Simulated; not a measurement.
**TiO2: constraining the magnetisation**

Wanted: the fixed-spin-moment curve of TiO2 at one geometry. We look at TiO$_{2}$: the coordinates of a database entry, unrelaxed (space group P4_2/mnm), with 6 atoms per cell. Source: COD entry 1530150, which need not be the ambient phase.

Computed with an electronic-structure code (DFT PBE+U, PAW, plane waves, scalar-relativistic; U − J = 2.8 eV on Ti d, unless a step's input says otherwise).

## 1. The structure to begin with

It takes space group P4_2/mnm (No. 136, tetragonal). The conventional cell has a = 4.590 Å, b = 4.590 Å, c = 2.960 Å, α = 90.00°, β = 90.00°, γ = 90.00°. O (site symmetry m2m) is surrounded by 3 Ti at 1.86 to 2.12 Å. Around Ti (site symmetry mmm) lie 6 O at 1.86 to 2.12 Å.

As a file:

```cif
data_structure
_symmetry_space_group_name_H-M 'P4_2/mnm'
_symmetry_Int_Tables_number 136
_cell_length_a 4.5900
_cell_length_b 4.5900
_cell_length_c 2.9600
_cell_angle_alpha 90.000
_cell_angle_beta 90.000
_cell_angle_gamma 90.000
_cell_volume 62.36
loop_
_atom_site_label
_atom_site_type_symbol
_atom_site_symmetry_multiplicity
_atom_site_Wyckoff_symbol
_atom_site_fract_x
_atom_site_fract_y
_atom_site_fract_z
_atom_site_occupancy
O1 O 4 f 0.32700 0.32700 0.00000 1
Ti1 Ti 2 a 0.00000 0.00000 0.00000 1
```

Atoms are counted from 1 in the order of input.yaml (Ti6 and so on).

Each fixed run starts with its moment spread in parallel over the d and f atoms; the search for lower states is off.

Site moments are integrals over atomic spheres and don't add up to the total.

## 2. Parallel moments, free total moment

File input.yaml:

```yaml
crystal:
  lattice:
    - [4.59, 0.0, 0.0]
    - [0.0, 4.59, 0.0]
    - [0.0, 0.0, 2.96]
  atoms:
    - { symbol: O, position: [0.327, 0.327, 0.0] }
    - { symbol: O, position: [0.173, 0.827, 0.5] }
    - { symbol: O, position: [0.673, 0.673, 0.0] }
    - { symbol: O, position: [0.827, 0.173, 0.5] }
    - { symbol: Ti, position: [0.0, 0.0, 0.0], spin: 1.0 }
    - { symbol: Ti, position: [0.5, 0.5, 0.5], spin: 1.0 }
magnetization:
  spin_polarized: true
hamiltonian:
  xc: pbe
  pseudopotentials: { kind: paw }
  hubbard: { sites: [{ species: Ti, l: d, u_eff: 2.8 }] }
basis:
  ecutwfc: 420
kpoints:
  mp_grid: { grid: [5, 5, 8] }
scf:
  occupations: { method: gaussian, width: 0.02 }
  lower_state_search: "off"
output:
  forces: true
  stress: true
  write_density: true
  write_potential: true
  elf: true
  volumetric_format: npy
```

On the command line:

```
$ dft run input.yaml --threads 2 --pin off --max-ram 5120MiB --backend cpu --events-out ev --progress --plain --runs-dir out
```

Output, shortened:

```text
O: projections on atomic orbitals take those of the free atom [He] 2s2 2p4, of charge +0.00 (hamiltonian.pseudopotentials.projection_atoms); the dataset's partial waves leave at most 1.9e-8 of an orbital's norm unspanned inside its sphere
Ti: projections on atomic orbitals take those of the free atom [Ne] 3s2 3p6 3d2 4s2, of charge +0.00 (hamiltonian.pseudopotentials.projection_atoms); the dataset's partial waves leave at most 4.1e-7 of an orbital's norm unspanned inside its sphere
[...]
Pseudopotentials: kind: paw
Pseudopotential: O, paw, valence charge 6, recommended cutoff 420 eV (normal), O.paw
Pseudopotential: Ti, paw, valence charge 12, recommended cutoff 420 eV (normal), Ti.paw
Functional definition: PBE
[...]
Crystal: 6 atoms, lattice volume = 62.362 Å³
Basis set: ecut = 420 eV, 1217 PW (Γ), exchange–correlation on 64×64×40 points (8 copies of the dense FFT grid, shifted against one another)
Bands: 31, of which v1, the nominal top of the filled ones, is band 24 counted from 1 (23 counted from 0)
Symmetry: 16 space group operations
Space group: P42/mnm (ITA 136), of the structure as read, at distance tolerance 4.0e-5 Å
Magnetic group: BNS 136.495 (UNI 1155), of the structure as read, at distance tolerance 4.0e-5 Å
k-points: 30 of 200
[...]
Starting moments: Σ|m| = 2 μB on 2 of 6 sites
[...]
SCF iter   1: F=—  HF=-7271.979019 eV  |F-HF|=—  |Δ(HF+E_count)|=         —  Δρ=6.85e-2 (↑6.85e-2 ↓6.31e-2)  dr2=5.94e0  dr2_m=1.12e0  M=0.000 μB ∫|m|=0.614 μB  β_m=0.30  ethr=3.10e-3  ⟨swp⟩=5.9  Hψ=7430  notcnv=0
[...]
WARN: the starting moments were not kept: the SCF closed with an absolute magnetisation of 8.6e-6 μB, where they sum to 2 μB in size (2 sites). That is at most 0.1 of that sum. Measured as dr2_m measures the in/out step, that magnetisation stands 1.3e-11 eV from none, at or under the [...]
SCF converged after 15 iterations
an eigenvalue changed by more than its tolerance at an iteration that met the thresholds in force, so the SCF went on 1 time: the last check found none over its tolerance
Magnetization: 0.0000 μB (24.0000 up, 24.0000 down)
Absolute magnetization: 0.0000 μB (∫|ρ↑−ρ↓|, with the PAW one-centre terms)
Spin contamination: 0.0000 ħ² per cell (⟨S²⟩ above its minimum at these occupations)
Per-site moments (μB) at R_I (Å): [(1.051170616436986e-6, 0.7663506586772344), (1.0511706163761304e-6, 0.7663506586772345), (1.0511706164267095e-6, 0.7663506586772345), (1.0511706164084805e-6, 0.7663506586772345), (-1.118918125256147e-6, 0.7663506586772345), (-1.1189181253227333e-6, [...]
Free energy (F): -7271.534111 eV
[...]
E sigma→0 (E₀):  -7271.534111 eV
Fermi energy:    10.508968 eV
[...]
--- Forces (eV/Å), atoms counted from 1 ---
  atom   1  O     -2.81419723    -2.81419723     0.00000000
  atom   2  O      2.81419723    -2.81419723     0.00000000
  atom   3  O      2.81419723     2.81419723     0.00000000
  atom   4  O     -2.81419723     2.81419723     0.00000000
  atom   5  Ti     0.00000000    -0.00000000     0.00000000
  atom   6  Ti     0.00000000     0.00000000     0.00000000
[...]
--- Stress (GPa, compression-positive) ---
       18.914384       0.000000       0.000000
        0.000000      18.914384       0.000000
        0.000000       0.000000      29.922934
  P = ⅓ Tr σ = 22.5839 GPa (225.839 kbar)
--- Band table (eV; the first three rows and the last of 60) ---
[...]
Occupation matrices written to <dir>
```

It took 11 s on 2 threads of Arm Neoverse V1, shared host; peak memory 0.43 GiB.

Site moments Ti5 0.00, Ti6 0.00 μB, total 0.00 μB.

Density in a lattice plane of the grid's cell (edges 4.59 and 4.59 Å, at 0.000 of the third edge), which holds O and Ti.

Ten even steps from ' ' (0.03 e/Å³) to '@' (10.00 e/Å³):
```
@@%%**--..                              ..--**%%
**++--..                                  ..--++
::....                                      ....
                            ....::::..          
                          ..::======--..        
                          ..==**##**==::        
                          ::==**##**==::        
                          ..::==++==--..        
                            ..::::::..          
                                                
            ..::::::..                          
          ..--==++==::..                        
          ::==**##**==::                        
          ::==**##**==..                        
          ..--======::..                        
            ..::::....                          
::....                                      ....
**++--..                                  ..--++
@@%%**--..                              ..--**%%
@@@@##--..                              ..--##@@
```
Columns run along the first of these edges and rows up along the second, over one cell in 24 and 20 even steps from the bottom left corner. Atoms in the plane (fractional): O at (0.33, 0.33), O at (0.67, 0.67), Ti at (0.00, 0.00).

ELF in the same plane.

Values, 12 rows by 12 columns:
```
0.48 0.63 0.23 0.03 0.02 0.02 0.10 0.32 0.39 0.17 0.28 0.70
0.41 0.23 0.05 0.04 0.03 0.07 0.46 0.73 0.79 0.73 0.26 0.28
0.04 0.03 0.04 0.04 0.03 0.21 0.71 0.80 0.68 0.80 0.73 0.17
0.04 0.02 0.03 0.03 0.05 0.23 0.72 0.72 0.32 0.68 0.79 0.39
0.03 0.02 0.07 0.21 0.23 0.14 0.45 0.77 0.72 0.80 0.73 0.32
0.01 0.10 0.46 0.71 0.72 0.45 0.18 0.45 0.72 0.71 0.46 0.10
0.03 0.32 0.73 0.80 0.72 0.77 0.45 0.14 0.23 0.21 0.07 0.02
0.04 0.39 0.79 0.68 0.32 0.72 0.72 0.23 0.05 0.03 0.03 0.02
0.04 0.17 0.73 0.80 0.68 0.80 0.71 0.21 0.03 0.04 0.04 0.03
0.41 0.28 0.26 0.73 0.79 0.73 0.46 0.07 0.03 0.04 0.05 0.23
0.48 0.70 0.28 0.17 0.39 0.32 0.10 0.02 0.02 0.03 0.23 0.63
0.00 0.48 0.41 0.04 0.04 0.03 0.01 0.03 0.04 0.04 0.41 0.48
```
Columns run along the first of these edges and rows up along the second, over one cell in 12 and 12 even steps from the bottom left corner. Atoms in the plane (fractional): O at (0.33, 0.33), O at (0.67, 0.67), Ti at (0.00, 0.00).

Both are smooth fields of the valence electrons: close to the nuclei they are not physical.

The highest ELF values outside the cores: 0.83 in the shell around O, 0.6 Å from O.

## 3. Total moment fixed at 0 μB

Changes to input.yaml since step 2:

```diff
@@ -10,6 +10,8 @@
     - { symbol: O, position: [0.827, 0.173, 0.5] }
-    - { symbol: Ti, position: [0.0, 0.0, 0.0], spin: 1.0 }
-    - { symbol: Ti, position: [0.5, 0.5, 0.5], spin: 1.0 }
+    - { symbol: Ti, position: [0.0, 0.0, 0.0] }
+    - { symbol: Ti, position: [0.5, 0.5, 0.5] }
 magnetization:
   spin_polarized: true
+  initial_magnetization: 0
+  spin_locking: { lock_magnetization: hard }
 hamiltonian:
@@ -25,2 +27,3 @@
   lower_state_search: "off"
+  max_iter: 150
 output:
@@ -28,5 +31 @@
   stress: true
-  write_density: true
-  write_potential: true
-  elf: true
-  volumetric_format: npy
```

On the command line:

```
$ dft run input.yaml --threads 2 --pin off --max-ram 5120MiB --backend cpu --events-out ev --progress --plain --runs-dir out
```

Output, shortened:

```text
Warning: output.stress: scf.convergence.dr2_threshold = 1e-7 eV (the SCF's general default) is looser than the 6e-10 eV advised for a printed stress (1e-10 eV for each atom of the cell: 6). What an SCF threshold leaves in a stress goes as its square root, and in the free energy as the [...]
[... 13 lines as in an earlier run ...]
Bands: 30, of which v1, the nominal top of the filled ones, is band 24 counted from 1 (23 counted from 0)
[... 11 lines as in an earlier run ...]
SCF iter   1: F=—  HF=-7272.565646 eV  |F-HF|=—  |Δ(HF+E_count)|=         —  Δρ=4.93e-2 (↑4.93e-2 ↓4.93e-2)  dr2=6.07e0  dr2_m=0.00e0  M=0.000 μB ∫|m|=0.000 μB  β_m=0.30  ethr=3.10e-3  ⟨swp⟩=5.6  Hψ=3614  notcnv=0
[...]
[... 1 line as in an earlier run ...]
[...]
SCF iter   9: F=-7271.534111 eV  HF=-7271.534111 eV  |F-HF|=1.99e-9  |Δ(HF+E_count)|=   5.65e-7  Δρ=3.39e-6 (↑3.39e-6 ↓3.39e-6)  dr2=2.36e-8  dr2_m=0.00e0  M=0.000 μB ∫|m|=0.000 μB  ethr=2.08e-10  ⟨swp⟩=4.0  Hψ=2819  notcnv=0
[...]
SCF converged after 9 iterations
[...]
Magnetization: 0.0000 μB (24.0000 up, 24.0000 down)
Absolute magnetization: 0.0000 μB (∫|ρ↑−ρ↓|)
Spin contamination: 0.0000 ħ² per cell (⟨S²⟩ above its minimum at these occupations)
Per-site moments (μB) at R_I (Å): [(0.0, 0.7663506586772344), (0.0, 0.7663506586772345), (0.0, 0.7663506586772345), (0.0, 0.7663506586772345), (0.0, 0.7663506586772345), (0.0, 0.7663506586772344)]
Free energy (F): -7271.534111 eV
[...]
E sigma→0 (E₀):  -7271.534111 eV
Fermi energy:    10.508980 (↑ 10.508980, ↓ 10.508980) eV
[...]
--- Forces (eV/Å), atoms counted from 1 ---
  atom   1  O     -2.81418739    -2.81418739     0.00000000
  atom   2  O      2.81418739    -2.81418739     0.00000000
  atom   3  O      2.81418739     2.81418739     0.00000000
  atom   4  O     -2.81418739     2.81418739     0.00000000
  atom   5  Ti     0.00000000    -0.00000000     0.00000000
  atom   6  Ti     0.00000000     0.00000000     0.00000000
[...]
--- Stress (GPa, compression-positive) ---
       18.914553       0.000000       0.000000
        0.000000      18.914553       0.000000
        0.000000       0.000000      29.923056
  P = ⅓ Tr σ = 22.5841 GPa (225.841 kbar)
Occupation matrices written to <dir>
```

Wall time 3.6 s (2 threads of Arm Neoverse V1, shared host); peak memory 0.42 GiB.

Moments: Ti5 0.00, Ti6 0.00 μB; total 0.00 μB per cell; the free energy is that of step 2 within 0.5 meV.

## 4. Total moment fixed at 4 μB

Changes to input.yaml since step 3:

```diff
@@ -10,7 +10,7 @@
     - { symbol: O, position: [0.827, 0.173, 0.5] }
-    - { symbol: Ti, position: [0.0, 0.0, 0.0] }
-    - { symbol: Ti, position: [0.5, 0.5, 0.5] }
+    - { symbol: Ti, position: [0.0, 0.0, 0.0], spin: 2.0 }
+    - { symbol: Ti, position: [0.5, 0.5, 0.5], spin: 2.0 }
 magnetization:
   spin_polarized: true
-  initial_magnetization: 0
+  initial_magnetization: 4
   spin_locking: { lock_magnetization: hard }
```

On the command line:

```
$ dft run input.yaml --threads 2 --pin off --max-ram 5120MiB --backend cpu --events-out ev --progress --plain --runs-dir out
```

Output, shortened:

```text
[... 14 lines as in an earlier run ...]
Bands: 32, of which v1, the nominal top of the filled ones, is band 24 counted from 1 (23 counted from 0)
[... 10 lines as in an earlier run ...]
Starting moments: Σ|m| = 4 μB on 2 of 6 sites
[... 2 lines as in an earlier run ...]
SCF iter   1: F=—  HF=-7263.402334 eV  |F-HF|=—  |Δ(HF+E_count)|=         —  Δρ=8.81e-2 (↑3.63e-2 ↓8.81e-2)  dr2=5.58e0  dr2_m=1.43e0  M=4.000 μB ∫|m|=4.000 μB  β_m=0.30  ethr=3.10e-3  ⟨swp⟩=6.3  Hψ=7591  notcnv=0
[...]
spin=Collinear: Kerker preconditioning applied to the charge; magnetization (m = ρ↑ − ρ↓) channel mixes plain (no charge-response kernel on spin).
[...]
SCF iter  26: F=-7263.534464 eV  HF=-7263.534464 eV  |F-HF|=5.30e-10  |Δ(HF+E_count)|=   3.05e-7  Δρ=9.68e-7 (↑9.68e-7 ↓2.03e-7)  dr2=2.64e-10  dr2_m=1.32e-10  M=4.000 μB ∫|m|=4.017 μB  ethr=1.41e-10  ⟨swp⟩=3.7  Hψ=5222  notcnv=0
[...]
Free energy (F): -7263.534464 eV
[...]
E sigma→0 (E₀):  -7263.533904 eV
Entropy (-TS):   -0.001120 eV (-0.187 meV/atom)
Fermi energy:    10.333317 (↑ 12.773115, ↓ 7.893520) eV
[...]
--- Forces (eV/Å), atoms counted from 1 ---
  atom   1  O     -3.11607454    -3.11607454     0.00000000
  atom   2  O      3.11607454    -3.11607454     0.00000000
  atom   3  O      3.11607454     3.11607454     0.00000000
  atom   4  O     -3.11607454     3.11607454     0.00000000
  atom   5  Ti     0.00000000    -0.00000000     0.00000000
  atom   6  Ti     0.00000000     0.00000000     0.00000000
[...]
--- Stress (GPa, compression-positive) ---
       30.059470       0.000000       0.000000
        0.000000      30.059470       0.000000
        0.000000       0.000000      77.716319
  P = ⅓ Tr σ = 45.9451 GPa (459.451 kbar)
Occupation matrices written to <dir>
```

Caution: the run may have ended on a state that is not the lowest.

Wall time 13 s (2 threads of Arm Neoverse V1, shared host); peak memory 0.43 GiB.

Site moments O1 0.41, O2 0.41, O3 0.41, O4 0.41, Ti5 0.67, Ti6 0.67 μB, total 4.00 μB; the free energy is 8000 meV per cell above that of step 2.

## 5. Total moment fixed at 2 μB

Changes to input.yaml since step 4:

```diff
@@ -10,7 +10,7 @@
     - { symbol: O, position: [0.827, 0.173, 0.5] }
-    - { symbol: Ti, position: [0.0, 0.0, 0.0], spin: 2.0 }
-    - { symbol: Ti, position: [0.5, 0.5, 0.5], spin: 2.0 }
+    - { symbol: Ti, position: [0.0, 0.0, 0.0], spin: 1.0 }
+    - { symbol: Ti, position: [0.5, 0.5, 0.5], spin: 1.0 }
 magnetization:
   spin_polarized: true
-  initial_magnetization: 4
+  initial_magnetization: 2
   spin_locking: { lock_magnetization: hard }
```

On the command line:

```
$ dft run input.yaml --threads 2 --pin off --max-ram 5120MiB --backend cpu --events-out ev --progress --plain --runs-dir out
```

Output, shortened:

```text
[... 25 lines as in an earlier run ...]
Starting moments: Σ|m| = 2 μB on 2 of 6 sites
[... 2 lines as in an earlier run ...]
SCF iter   1: F=—  HF=-7268.229396 eV  |F-HF|=—  |Δ(HF+E_count)|=         —  Δρ=4.74e-2 (↑4.22e-2 ↓4.74e-2)  dr2=3.00e0  dr2_m=4.05e-1  M=2.000 μB ∫|m|=2.004 μB  β_m=0.30  ethr=3.10e-3  ⟨swp⟩=5.9  Hψ=7430  notcnv=0
[...]
[... 1 line as in an earlier run ...]
[...]
SCF iter  10: F=-7268.229899 eV  HF=-7268.229899 eV  |F-HF|=5.40e-9  |Δ(HF+E_count)|=   2.01e-7  Δρ=1.75e-6 (↑1.75e-6 ↓1.68e-6)  dr2=5.14e-9  dr2_m=1.93e-10  M=2.000 μB ∫|m|=2.024 μB  ethr=2.08e-10  ⟨swp⟩=3.7  Hψ=5285  notcnv=0
the last iteration of the SCF fills more bands at one k-point than at another: 24 at σ=↑ k=5 and 26 at σ=↑ k=4; 20 at σ=↓ k=0 and 24 at σ=↓ k=3 (a band counts as filled where it holds over half of its capacity, the bands of one level by their mean; [...]
Free energy (F): -7268.229899 eV
[...]
E sigma→0 (E₀):  -7268.229393 eV
Entropy (-TS):   -0.001012 eV (-0.169 meV/atom)
Fermi energy:    10.132115 (↑ 11.989385, ↓ 8.274845) eV
[... 17 lines left out: energy terms ...]
--- Forces (eV/Å), atoms counted from 1 ---
  atom   1  O     -2.91654706    -2.91654706     0.00000000
  atom   2  O      2.91654706    -2.91654706     0.00000000
  atom   3  O      2.91654706     2.91654706     0.00000000
  atom   4  O     -2.91654706     2.91654706     0.00000000
  atom   5  Ti     0.00000000    -0.00000000     0.00000000
  atom   6  Ti     0.00000000     0.00000000     0.00000000
[...]
--- Stress (GPa, compression-positive) ---
       23.667860       0.000000       0.000000
        0.000000      23.667860       0.000000
        0.000000       0.000000      53.322324
  P = ⅓ Tr σ = 33.5527 GPa (335.527 kbar)
Occupation matrices written to <dir>
```

It took 5.5 s on 2 threads of Arm Neoverse V1, shared host; peak memory 0.43 GiB.

Site moments Ti5 0.35, Ti6 0.35 μB, total 2.00 μB; the free energy is 3304 meV per cell above that of step 2.

## 6. Parallel moments scaled by 0.1, free total moment

Changes to input.yaml since step 5:

```diff
@@ -10,8 +10,6 @@
     - { symbol: O, position: [0.827, 0.173, 0.5] }
-    - { symbol: Ti, position: [0.0, 0.0, 0.0], spin: 1.0 }
-    - { symbol: Ti, position: [0.5, 0.5, 0.5], spin: 1.0 }
+    - { symbol: Ti, position: [0.0, 0.0, 0.0], spin: 0.1 }
+    - { symbol: Ti, position: [0.5, 0.5, 0.5], spin: 0.1 }
 magnetization:
   spin_polarized: true
-  initial_magnetization: 2
-  spin_locking: { lock_magnetization: hard }
 hamiltonian:
@@ -27,3 +25,2 @@
   lower_state_search: "off"
-  max_iter: 150
 output:
@@ -31 +28,5 @@
   stress: true
+  write_density: true
+  write_potential: true
+  elf: true
+  volumetric_format: npy
```

On the command line:

```
$ dft run input.yaml --threads 2 --pin off --max-ram 5120MiB --backend cpu --events-out ev --progress --plain --runs-dir out
```

Output, shortened:

```text
[... 24 lines as in an earlier run ...]
Starting moments: Σ|m| = 0.2 μB on 2 of 6 sites
[... 2 lines as in an earlier run ...]
SCF iter   1: F=—  HF=-7272.559742 eV  |F-HF|=—  |Δ(HF+E_count)|=         —  Δρ=4.99e-2 (↑4.99e-2 ↓4.91e-2)  dr2=6.07e0  dr2_m=1.12e-2  M=0.000 μB ∫|m|=0.061 μB  β_m=0.30  ethr=3.10e-3  ⟨swp⟩=5.9  Hψ=7437  notcnv=0
[...]
[... 1 line as in an earlier run ...]
[...]
spin-set hold released at iteration 7 (site moments contracting): the magnetisation degrees of freedom join the quasi-Newton model from the next iteration; the mixer history was flushed
[...]
SCF iter  15: F=-7271.534111 eV  HF=-7271.534111 eV  |F-HF|=9.09e-12  |Δ(HF+E_count)|=  1.92e-10  Δρ=1.01e-7 (↑1.01e-7 ↓6.62e-8)  dr2=1.07e-11  dr2_m=1.86e-12  M=0.000 μB ∫|m|=0.000 μB  ethr=1.07e-12  ⟨swp⟩=3.7  Hψ=8154  notcnv=0
[...]
WARN: the starting moments were not kept: the SCF closed with an absolute magnetisation of 2.3e-6 μB, where they sum to 0.2 μB in size (2 sites). That is at most 0.1 of that sum. Measured as dr2_m measures the in/out step, that magnetisation stands 9.4e-13 eV from none, at or under the [...]
Spin contamination: 0.0000 ħ² per cell (⟨S²⟩ above its minimum at these occupations)
Per-site moments (μB) at R_I (Å): [(2.8085834907074994e-7, 0.7663506586772344), (2.8085834899619993e-7, 0.7663506586772345), (2.808583490117956e-7, 0.7663506586772345), (2.80858349054993e-7, 0.7663506586772345), (-2.81176839103719e-7, 0.7663506586772345), (-2.81176838963056e-7, 0.7663506586772344)]
Free energy (F): -7271.534111 eV
[...]
E sigma→0 (E₀):  -7271.534111 eV
Fermi energy:    10.508968 eV
[... 17 lines left out: energy terms ...]
--- Forces (eV/Å), atoms counted from 1 ---
  atom   1  O     -2.81419756    -2.81419756     0.00000000
  atom   2  O      2.81419756    -2.81419756     0.00000000
  atom   3  O      2.81419756     2.81419756     0.00000000
  atom   4  O     -2.81419756     2.81419756     0.00000000
  atom   5  Ti     0.00000000    -0.00000000     0.00000000
  atom   6  Ti     0.00000000     0.00000000     0.00000000
[...]
--- Stress (GPa, compression-positive) ---
       18.914389       0.000000       0.000000
        0.000000      18.914389       0.000000
        0.000000       0.000000      29.922951
  P = ⅓ Tr σ = 22.5839 GPa (225.839 kbar)
[... 5 lines left out: bands ...]
Occupation matrices written to <dir>
```

Run time: 9.2 s. Hardware: 2 threads of Arm Neoverse V1, shared host; peak memory 0.43 GiB.

Moments: Ti5 0.00, Ti6 0.00 μB; total 0.00 μB per cell; the free energy is that of step 2 within 0.5 meV.

## 7. The curve

```tsv
M (μB/cell)	above lowest (meV/cell)	moments of O1 O2 O3 O4 Ti5 Ti6 (μB)	pressure (GPa)
0.00	0	0.00 0.00 0.00 0.00 0.00 0.00	22.6
2.00	3304	0.20 0.20 0.20 0.20 0.35 0.35	33.6
4.00	8000	0.41 0.41 0.41 0.41 0.67 0.67	45.9
```

The 5 runs of this session took 42 s in all, from 3.6 s to 13 s each.

M (μB), meV per cell and a bar:
```
     0.00          0 
     2.00       3304 ############
     4.00       8000 ##############################
```

## 8. Results

| quantity | value |
| --- | --- |
| lowest fixed-moment run | M = 0.00 μB, 0 meV above the lowest run |
| free runs end at | 0.00 μB (0 meV), 0.00 μB (0 meV) |
| cost of M = 0 (from this start; opposed moments can cost less) | 0 meV per cell |
| cost of the largest M | 8000 meV per cell at 4.00 μB |

In words: The curve is lowest at its point M = 0.00 μB. With the constraint off the moment settles at 0.00 μB, the lowest energy of all runs. The run at M = 4.00 μB reads as a saddle point, so a lower state may exist at that moment. Forces or pressure are large in this cell, so the entry is far from the computed equilibrium and may be faulty or of a sample under other conditions, or the chosen U doesn't suit it.
